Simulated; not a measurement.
# CsGeBr3: straining the crystal, biaxial strain in the a-b plane, part 3 of 4

How does CsGeBr3 answer biaxial strain in the a-b plane between -3 and +3 %? At each strain the length and tilt of c and the atoms relax, within the symmetry that is left.

DFT PBE, scalar-relativistic, plane waves, PAW. The steps go on from the part before.

## Step 9: The same system, input altered

input.yaml

```yaml
crystal:
  lattice:
    - [5.7197392802, 0.0, 0.0]
    - [0.0, 5.7197392802, 0.0]
    - [0.0, 0.0, 5.5402964793]
  atoms:
    - { symbol: Cs, position: [0.0, 0.0, 0.0] }
    - { symbol: Ge, position: [0.5, 0.5, 0.5] }
    - { symbol: Br, position: [0.5, 0.5, 0.0] }
    - { symbol: Br, position: [0.5, 0.0, 0.5] }
    - { symbol: Br, position: [0.0, 0.5, 0.5] }
basis:
  ecutwfc: "120 eV"
kpoints:
  mp_grid: { grid: [6, 6, 6] }
hamiltonian:
  xc: pbe
scf:
  occupations: { method: gaussian, width: 0.02 }
  max_iter: 80
output:
  forces: true
  eigenvalues: true
  stress: true
relax:
  adjacent_minimum: "off"
  f_tol: 0.008
  max_steps: 40
  cell: { stress_tol: 0.015, fix: [a, b, gamma] }
```

Command:

```console
> dft run input.yaml --threads 1 --pin off --max-ram 2560MiB --backend cpu --events-out ev --progress --plain --runs-dir out
```

What it wrote:

```text
Warning: basis.ecutwfc = 120 eV is below the records' recommended 420 eV, and the density's cutoff is lower with it unless basis.ecutrho_ratio is high enough to keep the records' density cutoff: compare with a run at a higher cutoff
Warning: RAYON_NUM_THREADS=1 ignored (pool sized by the plan → 1); use --threads N
The last accepted step is kept in <dir> (removed where the run ends without a failure and the disk answers)
Engine: dft, aarch64-unknown-linux-gnu
Pseudopotentials: kind: paw
Pseudopotential: Cs, paw, valence charge 9, recommended cutoff 420 eV (normal), Cs.paw
Pseudopotential: Ge, paw, valence charge 14, recommended cutoff 420 eV (normal), Ge.paw
Pseudopotential: Br, paw, valence charge 7, recommended cutoff 420 eV (normal), Br.paw
Functional definition: PBE
  parameter kappa = 0.804
  parameter beta = 0.06672455060314922
  exchange = pbe_x(kappa = kappa, mu = beta*pi^2/3)
  correlation = pbe_c(beta = beta)
Crystal: 5 atoms, lattice volume = 181.253 Å³
Basis set: ecut = 120 eV, 545 PW (Γ), exchange–correlation on 48×48×40 points (8 copies of the dense FFT grid, shifted against one another)
Bands: 27, of which v1, the nominal top of the filled ones, is band 22 counted from 1 (21 counted from 0)
Symmetry: 16 space group operations
Space group: P4/mmm (ITA 123), of the structure as read, at distance tolerance 5.7e-5 Å
k-points: 40 of 216
Non-local potential: Cs, projectors of the file, l = 0: 3, l = 1: 2, l = 2: 2, l = 3: 2
Non-local potential: Ge, projectors of the file, l = 0: 2, l = 1: 2, l = 2: 3, l = 3: 1
Non-local potential: Br, projectors of the file, l = 0: 2, l = 1: 2, l = 2: 2
PAW form: soft (Blöchl's): semilocal exchange-correlation on the pseudo side does not see the compensation charge
PAW one-centre angular grid: Cs, 194 points (default); XC on 64 Gauss nodes
PAW one-centre angular grid: Ge, 590 points (default); XC on 64 Gauss nodes
PAW one-centre angular grid: Br, 110 points (default); XC on 64 Gauss nodes
Initial density: superposition of atomic densities (neutral atoms: chi_scale 0, normalization atom), corrected by the library's trained network
Initial wavefunctions: pseudopotential atomic-orbital guess
Functional: x = pbe(κ = 0.804, μ = 0.2195149727645171), c = pbe(β = 0.06672455060314922)
SCF iter   1: F=—  HF=-18217.845692 eV  |F-HF|=—  |Δ(HF+E_count)|=         —  Δρ=1.92e-1  dr2=3.11e1  ethr=1.77e-3  ⟨swp⟩=7.0  Hψ=5213  notcnv=0
preconditioner: auto → Resta (q_TF=auto, 2.155 Å⁻¹)  ε∞=3.0  [insulator: Δε(μ)=0.752 eV  Ē_g=12.535 eV  σ=0.020 eV  W_gap=1.00  n_scr=26 (ndim 8)  ℏωp=17.9 eV  f_vac=0.184  D(μ)=0.00/eV (n_scr^D=0)  ε∞_Penn≈3.0  vacuum switching on, ρ_ref=1.1e-2 e/Å³]
SCF iter   2: F=—  HF=-18175.127366 eV  |F-HF|=—  |Δ(HF+E_count)|=    4.27e1  Δρ=6.87e-2  dr2=3.69e0  ethr=1.77e-3  ⟨swp⟩=3.6  Hψ=3366  notcnv=0  defer=30
SCF iter   3: F=—  HF=-18169.184594 eV  |F-HF|=—  |Δ(HF+E_count)|=    5.94e0  Δρ=9.00e-3  dr2=5.88e-2  ethr=1.77e-3  ⟨swp⟩=3.0  Hψ=3053  notcnv=0  defer=40
SCF iter   4: F=—  HF=-18169.183454 eV  |F-HF|=—  |Δ(HF+E_count)|=   1.14e-3  Δρ=2.35e-3  dr2=9.21e-3  ethr=1.34e-4  ⟨swp⟩=2.0  Hψ=2206  notcnv=0  defer=40
SCF iter   5: F=—  HF=-18169.193657 eV  |F-HF|=—  |Δ(HF+E_count)|=   1.02e-2  Δρ=6.18e-4  dr2=1.23e-3  ethr=2.09e-5  ⟨swp⟩=2.0  Hψ=1766  notcnv=0  defer=40
SCF iter   6: F=—  HF=-18169.193412 eV  |F-HF|=—  |Δ(HF+E_count)|=   2.45e-4  Δρ=2.00e-4  dr2=1.13e-4  ethr=2.79e-6  ⟨swp⟩=2.2  Hψ=1468  notcnv=0  defer=40
SCF iter   7: F=—  HF=-18169.193471 eV  |F-HF|=—  |Δ(HF+E_count)|=   5.94e-5  Δρ=7.32e-5  dr2=1.48e-5  ethr=2.57e-7  ⟨swp⟩=1.0  Hψ=1040  notcnv=0  defer=40
SCF iter   8: F=—  HF=-18169.229156 eV  |F-HF|=—  |Δ(HF+E_count)|=   3.57e-2  Δρ=9.17e-5  dr2=1.76e-5  ethr=3.37e-8  ⟨swp⟩=3.0  Hψ=1989  notcnv=0  defer=40
SCF iter   9: F=—  HF=-18169.229155 eV  |F-HF|=—  |Δ(HF+E_count)|=   1.25e-6  Δρ=7.48e-5  dr2=1.19e-5  ethr=3.37e-8  ⟨swp⟩=1.0  Hψ=1040  notcnv=0  defer=40
SCF iter  10: F=-18169.229151 eV  HF=-18169.229152 eV  |F-HF|=4.70e-8  |Δ(HF+E_count)|=   3.02e-6  Δρ=5.90e-6  dr2=8.01e-8  ethr=2.27e-10  ⟨swp⟩=8.9  Hψ=4982  notcnv=0
SCF 1 converged in 10 iterations: F = -18169.229151 eV  dr2 = 8.01e-8
relax step   1: F+E_penalty+E_count = -18169.22915148 eV  Δ(F+E_penalty+E_count) = +0.000e0 eV  max|allowed force component| = 3.525e-28 eV/Å  Δτ_max = 0.0000 Å  P = -1.875 GPa  Ω = 181.253 Å³  fix = [a, b, gamma]  reactions: a -1.223, b -1.223 GPa  (10 SCF iters, dr2 threshold 1.00e-7 eV, accepted)
[... from here on, the SCF cycles and remarks between the steps are left out, and one step in 2 is shown ...]
relax step   2: F+E_penalty+E_count = -18182.57357235 eV  Δ(F+E_penalty+E_count) = -1.334e1 eV  max|allowed force component| = 1.956e-29 eV/Å  Δτ_max = 0.0000 Å  P = +35.755 GPa  Ω = 175.207 Å³  energy of the carried Pulay correction = +1.408e1 eV  fix = [a, b, gamma]  (7 SCF iters, dr2 threshold 5.00e-7 eV, rejected (line search))
relax step   4: F+E_penalty+E_count = -18170.22115101 eV  Δ(F+E_penalty+E_count) = -3.845e-2 eV  max|allowed force component| = 4.995e-29 eV/Å  Δτ_max = 0.0000 Å  P = +0.752 GPa  Ω = 180.818 Å³  energy of the carried Pulay correction = +9.877e-1 eV  fix = [a, b, gamma]  reactions: a +1.128, b +1.128 GPa  (5 SCF iters, dr2 threshold 3.81e-8 eV, accepted)
relax step   6: F+E_penalty+E_count = -18170.00823040 eV  Δ(F+E_penalty+E_count) = -9.538e-1 eV  max|allowed force component| = 1.870e-29 eV/Å  Δτ_max = 0.0000 Å  P = +0.799 GPa  Ω = 180.400 Å³  energy of the carried Pulay correction = +9.499e-1 eV  fix = [a, b, gamma]  reactions: a +1.192, b +1.192 GPa  (5 SCF iters, dr2 threshold 5.00e-7 eV, accepted)
relax step   8: F+E_penalty+E_count = -18170.04367007 eV  Δ(F+E_penalty+E_count) = -1.092e0 eV  max|allowed force component| = 2.067e-29 eV/Å  Δτ_max = 0.0000 Å  P = +1.246 GPa  Ω = 179.924 Å³  energy of the carried Pulay correction = +1.086e0 eV  fix = [a, b, gamma]  reactions: a +1.857, b +1.857 GPa  (5 SCF iters, dr2 threshold 5.00e-7 eV, accepted)
relax step  10: F+E_penalty+E_count = -18169.03020448 eV  Δ(F+E_penalty+E_count) = +1.006e0 eV  max|allowed force component| = 4.291e-29 eV/Å  Δτ_max = 0.0000 Å  P = -1.672 GPa  Ω = 179.927 Å³  fix = [a, b, gamma]  reactions: a -0.698, b -0.698 GPa  stress off target by 3.62e0 GPa on what of the cell is left free  SCF on the basis re-selected at this cell (its energy is not comparable with the rows above)  (10 SCF iters)
relax step  12: F+E_penalty+E_count = -18170.14507549 eV  Δ(F+E_penalty+E_count) = +2.017e-2 eV  max|allowed force component| = 3.081e-29 eV/Å  Δτ_max = 0.0000 Å  P = +1.314 GPa  Ω = 179.441 Å³  energy of the carried Pulay correction = +1.109e0 eV  fix = [a, b, gamma]  reactions: a +1.970, b +1.970 GPa  (7 SCF iters, dr2 threshold 1.08e-8 eV, accepted)
relax step  14: F+E_penalty+E_count = -18170.03374394 eV  Δ(F+E_penalty+E_count) = -1.146e0 eV  max|allowed force component| = 9.348e-30 eV/Å  Δτ_max = 0.0000 Å  P = +1.347 GPa  Ω = 178.943 Å³  energy of the carried Pulay correction = +1.141e0 eV  fix = [a, b, gamma]  reactions: a +2.007, b +2.007 GPa  (5 SCF iters, dr2 threshold 5.00e-7 eV, accepted)
relax step  16: F+E_penalty+E_count = -18168.91413202 eV  Δ(F+E_penalty+E_count) = +1.111e0 eV  max|allowed force component| = 4.291e-29 eV/Å  Δτ_max = 0.0000 Å  P = -2.024 GPa  Ω = 178.946 Å³  fix = [a, b, gamma]  reactions: a -0.836, b -0.836 GPa  stress off target by 4.40e0 GPa on what of the cell is left free  SCF on the basis re-selected at this cell (its energy is not comparable with the rows above)  (10 SCF iters)
relax step  18: F+E_penalty+E_count = -18170.25965827 eV  Δ(F+E_penalty+E_count) = +2.013e-2 eV  max|allowed force component| = 5.015e-29 eV/Å  Δτ_max = 0.0000 Å  P = +1.603 GPa  Ω = 178.363 Å³  energy of the carried Pulay correction = +1.338e0 eV  fix = [a, b, gamma]  reactions: a +2.404, b +2.404 GPa  (7 SCF iters, dr2 threshold 1.09e-8 eV, accepted)
relax step  20: F+E_penalty+E_count = -18170.08784982 eV  Δ(F+E_penalty+E_count) = -1.471e0 eV  max|allowed force component| = 4.165e-29 eV/Å  Δτ_max = 0.0000 Å  P = +2.326 GPa  Ω = 177.727 Å³  energy of the carried Pulay correction = +1.462e0 eV  fix = [a, b, gamma]  reactions: a +3.470, b +3.470 GPa  (5 SCF iters, dr2 threshold 5.00e-7 eV, accepted)
relax step  22: F+E_penalty+E_count = -18168.62996306 eV  Δ(F+E_penalty+E_count) = +1.446e0 eV  max|allowed force component| = 1.027e-28 eV/Å  Δτ_max = 0.0000 Å  P = -2.078 GPa  Ω = 177.732 Å³  fix = [a, b, gamma]  reactions: a -0.391, b -0.391 GPa  stress off target by 5.45e0 GPa on what of the cell is left free  SCF on the basis re-selected at this cell (its energy is not comparable with the rows above)  (10 SCF iters)
relax step  24: F+E_penalty+E_count = -18170.27661001 eV  Δ(F+E_penalty+E_count) = +8.563e-3 eV  max|allowed force component| = 8.157e-29 eV/Å  Δτ_max = 0.0000 Å  P = +2.408 GPa  Ω = 177.023 Å³  energy of the carried Pulay correction = +1.635e0 eV  fix = [a, b, gamma]  reactions: a +3.612, b +3.612 GPa  (7 SCF iters, dr2 threshold 2.03e-9 eV, accepted)
relax step  26: F+E_penalty+E_count = -18170.07734916 eV  Δ(F+E_penalty+E_count) = -1.574e0 eV  max|allowed force component| = 5.112e-29 eV/Å  Δτ_max = 0.0000 Å  P = +2.213 GPa  Ω = 176.349 Å³  energy of the carried Pulay correction = +1.563e0 eV  fix = [a, b, gamma]  reactions: a +3.311, b +3.311 GPa  (5 SCF iters, dr2 threshold 5.00e-7 eV, accepted)
relax step  28: F+E_penalty+E_count = -18168.86267396 eV  Δ(F+E_penalty+E_count) = +1.210e0 eV  max|allowed force component| = 1.976e-29 eV/Å  Δτ_max = 0.0000 Å  P = -2.608 GPa  Ω = 176.351 Å³  fix = [a, b, gamma]  reactions: a -0.783, b -0.783 GPa  stress off target by 6.26e0 GPa on what of the cell is left free  SCF on the basis re-selected at this cell (its energy is not comparable with the rows above)  (10 SCF iters)
relax step  30: F+E_penalty+E_count = -18168.60643199 eV  Δ(F+E_penalty+E_count) = +2.126e0 eV  max|allowed force component| = 2.087e-29 eV/Å  Δτ_max = 0.0000 Å  P = -2.941 GPa  Ω = 175.550 Å³  fix = [a, b, gamma]  reactions: a -0.968, b -0.968 GPa  stress off target by 6.89e0 GPa on what of the cell is left free  SCF on the basis re-selected at this cell (its energy is not comparable with the rows above)  (9 SCF iters)
relax step  32: F+E_penalty+E_count = -18170.64514222 eV  Δ(F+E_penalty+E_count) = +2.502e-2 eV  max|allowed force component| = 3.021e-29 eV/Å  Δτ_max = 0.0000 Å  P = +2.708 GPa  Ω = 174.681 Å³  energy of the carried Pulay correction = +2.020e0 eV  fix = [a, b, gamma]  reactions: a +4.062, b +4.062 GPa  (6 SCF iters, dr2 threshold 1.80e-8 eV, accepted)
relax step  34: F+E_penalty+E_count = -18171.10003074 eV  Δ(F+E_penalty+E_count) = -2.508e0 eV  max|allowed force component| = 7.889e-31 eV/Å  Δτ_max = 0.0000 Å  P = +3.092 GPa  Ω = 173.616 Å³  energy of the carried Pulay correction = +2.479e0 eV  fix = [a, b, gamma]  reactions: a +4.644, b +4.644 GPa  (6 SCF iters, dr2 threshold 5.00e-7 eV, accepted)
relax step  36: F+E_penalty+E_count = -18172.41043185 eV  Δ(F+E_penalty+E_count) = -3.245e0 eV  max|allowed force component| = 1.014e-28 eV/Å  Δτ_max = 0.0000 Å  P = +4.225 GPa  Ω = 172.237 Å³  energy of the carried Pulay correction = +3.198e0 eV  fix = [a, b, gamma]  reactions: a +6.225, b +6.225 GPa  (6 SCF iters, dr2 threshold 5.00e-7 eV, accepted)
relax step  38: F+E_penalty+E_count = -18168.71227432 eV  Δ(F+E_penalty+E_count) = +3.634e0 eV  max|allowed force component| = 9.940e-30 eV/Å  Δτ_max = 0.0000 Å  P = -4.074 GPa  Ω = 172.264 Å³  fix = [a, b, gamma]  reactions: a -1.388, b -1.388 GPa  stress off target by 9.45e0 GPa on what of the cell is left free  SCF on the basis re-selected at this cell (its energy is not comparable with the rows above)  (11 SCF iters)
relax step  40: F+E_penalty+E_count = -18171.41104877 eV  Δ(F+E_penalty+E_count) = +1.561e-2 eV  max|allowed force component| = 4.165e-29 eV/Å  Δτ_max = 0.0000 Å  P = +3.625 GPa  Ω = 171.129 Å³  energy of the carried Pulay correction = +2.665e0 eV  fix = [a, b, gamma]  reactions: a +5.438, b +5.438 GPa  (10 SCF iters, accepted)
relax step  41: F+E_penalty+E_count = -18169.01529246 eV  Δ(F+E_penalty+E_count) = +2.396e0 eV  max|allowed force component| = 3.913e-29 eV/Å  Δτ_max = 0.0000 Å  P = -3.619 GPa  Ω = 171.129 Å³  fix = [a, b, gamma]  reactions: a -1.137, b -1.137 GPa  stress off target by 8.58e0 GPa on what of the cell is left free  SCF on the basis re-selected at this cell (its energy is not comparable with the rows above)  (9 SCF iters)
[... 1 line left out ...]
Step failed. What follows is not a result of the run: it is the report of the last solve that finished, which converged after 9 SCF iterations.
Free energy (F): -18169.015292 eV
Harris-Foulkes:  -18169.015292 eV  (|F-HF|=7.28e-12)
Internal energy: -18169.015292 eV  (E = F + TS)
E sigma→0 (E₀):  -18169.015292 eV
Fermi energy:    3.019111 eV
--- Per-component energies (eV) ---
  E_band       = -466.331461
  E_kinetic    = 728.577198
  E_local      = -3732.476708  (includes V_loc(G=0)·N_el)
  E_nonlocal   = 727.180358
  E_hartree    = 1437.086919
  E_xc         = -1053.215612
  E_vxc        = -515.779584  (∫ρ·V_xc dr)
  E_paw        = -13876.405344  (= ΣΔE_a)
  E_vpaw       = -545.828087  (= ΣTr[D̂ρ^β])
  E_aug_tail   = -2.178486  (compensation charges beyond the density's cutoff)
  E_ewald      = -2397.583617
  E_smearing   = -0.000000  (= −TS)
  E_closure    = -0.000000  (closes the sum)
  Σ components = -18169.015292   (vs F -18169.015292, Δ=0.00e0)
--- Forces (eV/Å), atoms counted from 1 ---
  atom   1  Cs     0.00000000     0.00000000     0.00000000
  atom   2  Ge     0.00000000     0.00000000     0.00000000
  atom   3  Br    -0.00000000    -0.00000000     0.00000000
  atom   4  Br     0.00000000     0.00000000     0.00000000
  atom   5  Br     0.00000000    -0.00000000     0.00000000
  max |Σ_I F_I| component: 5.68e-29 eV/Å
--- Stress (GPa, compression-positive) ---
       -1.136902       0.000000       0.000000
        0.000000      -1.136902       0.000000
        0.000000       0.000000      -8.584271
  P = ⅓ Tr σ = -3.6194 GPa (-36.194 kbar)
--- Band table (eV; the first three rows and the last of 40) ---
[... 4 lines left out ...]
End of that report.
this run last wrote the structure of step 41 to <dir>
Error: variable-cell relaxation did not converge after 41 `relax_step` rows, as none of its last 14 fresh-basis SCF(s) at a relaxed cell met both thresholds with a finite energy. The last misses `relax.cell.stress_tol`: largest allowed force component 3.91e-29 eV/Å (`relax.f_tol` 8.00e-3 eV/Å), stress off the target on the free part of the cell 8.58e0 GPa (`relax.cell.stress_tol` 1.50e-2 GPa), F+E_penalty+E_count -18169.01529246 eV. The closest is row 5, whose structure comes with this error. Larger ratio of force or stress to its threshold at each such SCF whose figures are numbers: 203.459, 233.331, 241.296, 246.881, 293.371, 320.155, 363.427, 347.798, 417.201, 459.137, 571.099, 736.070, 629.753, 572.285. The dense FFT grid had 24×24×20 points at the cell where the steps before the first such SCF started and at every such SCF. After the last such SCF `relax.max_steps` ran out. If the threshold ratios fall while the rows' cell is stable, continue in a new run from this error's structure with a larger `relax.max_steps`. Ratios that fall only as the cell collapses won't converge, and for ratios that don't fall see `relax.cell`. Where this run's directory can be resumed (`checkpoint.write`), a resume goes on for up to `relax.max_steps` more
  cell:  # Å, volume = 180.8176 Å³
    - [5.7197392802, 4.108445651130033e-111, -1.1211852563127146e-31]
    - [4.108445651130033e-111, 5.7197392802, -6.253138256778812e-33]
    - [-1.0860108169082839e-31, -6.05696137034351e-33, 5.526984620999722]
  atoms:
    - { symbol: Cs, position: [4.981213788162903e-47, -5.3439188843615076e-46, -6.125610300760401e-47] }
    - { symbol: Ge, position: [0.5, 0.5, 0.5] }
    - { symbol: Br, position: [0.5, 0.5, -6.294895445209139e-47] }
    - { symbol: Br, position: [0.5, -5.305331038944605e-46, 0.5] }
    - { symbol: Br, position: [2.7095419525030643e-46, 0.5, 0.5] }
```

Run time: 99 s. Hardware: 1 thread of Arm Neoverse V2, shared host; peak memory 0.33 GiB.

## Step 10: Why it ended so

The relaxation ended unconverged: on a basis chosen afresh at the relaxed cell, the thresholds were not met. Its message: «variable-cell relaxation did not converge after 41 `relax_step` rows, as none of its last 14 fresh-basis SCF(s) at a relaxed cell met both thresholds with a finite energy. The last misses `relax.cell.stress_tol`: largest allowed force component 3.91e-29 eV/Å (`relax.f_tol` 8.00e-3 eV/Å) ...»

In the input, basis.ecutwfc is 120 eV. The basis cutoff is far too low: the plane waves can't represent the orbitals near the cores. The potentials' recommended cutoff is 420 eV.

Fix: set basis.ecutwfc to 420.

## Step 11: The gap over the whole zone at +2.0 %

input.yaml

```yaml
crystal:
  lattice:
    - [5.7197392802, 0.0, 0.0]
    - [0.0, 5.7197392802, 0.0]
    - [0.0, 0.0, 5.5628522915]
  atoms:
    - { symbol: Cs, position: [0.0, 0.0, 0.0] }
    - { symbol: Ge, position: [0.5, 0.5, 0.5] }
    - { symbol: Br, position: [0.5, 0.5, 0.0] }
    - { symbol: Br, position: [0.5, 0.0, 0.5] }
    - { symbol: Br, position: [0.0, 0.5, 0.5] }
basis:
  ecutwfc: 420
kpoints:
  mp_grid: { grid: [6, 6, 6] }
  band_path: { path: [VBM, CBM], npoints: 2 }
hamiltonian:
  xc: pbe
scf:
  occupations: { method: gaussian, width: 0.02 }
output:
  forces: true
  stress: true
  eigenvalues: true
checkpoint:
  read: start.run
  write: ck
  compress: false
  write_wavefunctions: false
  write_every: 100000
```

Command:

```console
> dft run input.yaml --threads 1 --pin off --max-ram 2560MiB --backend cpu --events-out ev --progress --plain --runs-dir out
```

What it wrote (excerpt; [...] marks lines left out):

```text
[...]
SCF converged after 3 iterations
Free energy (F): -18320.877644 eV
[...]
E sigma→0 (E₀):  -18320.877644 eV
Fermi energy:    4.133216 eV
[...]
--- Forces (eV/Å), atoms counted from 1 ---
  atom   1  Cs     0.00000000     0.00000000     0.00000000
  atom   2  Ge     0.00000000    -0.00000000     0.00000000
  atom   3  Br     0.00000000     0.00000000     0.00000000
  atom   4  Br     0.00000000     0.00000000     0.00000000
  atom   5  Br     0.00000000     0.00000000     0.00000000
[...]
--- Stress (GPa, compression-positive) ---
       -0.922034       0.000000       0.000000
        0.000000      -0.922034       0.000000
        0.000000       0.000000       0.002211
  P = ⅓ Tr σ = -0.6140 GPa (-6.140 kbar)
--- Band table (eV; the first three rows and the last of 40) ---
[... band rows left out ...]
[...]
```

Run time: 31 s. Hardware: 1 thread of Arm Neoverse V2, shared host; peak memory 0.47 GiB.

bands.tsv puts the valence top at k = (0.500, 0.500, 0.500) and the conduction bottom at (0.500, 0.500, 0.500) (fractions of the reciprocal vectors), 0.820 eV apart.

(Continued in part 4 of 4.)
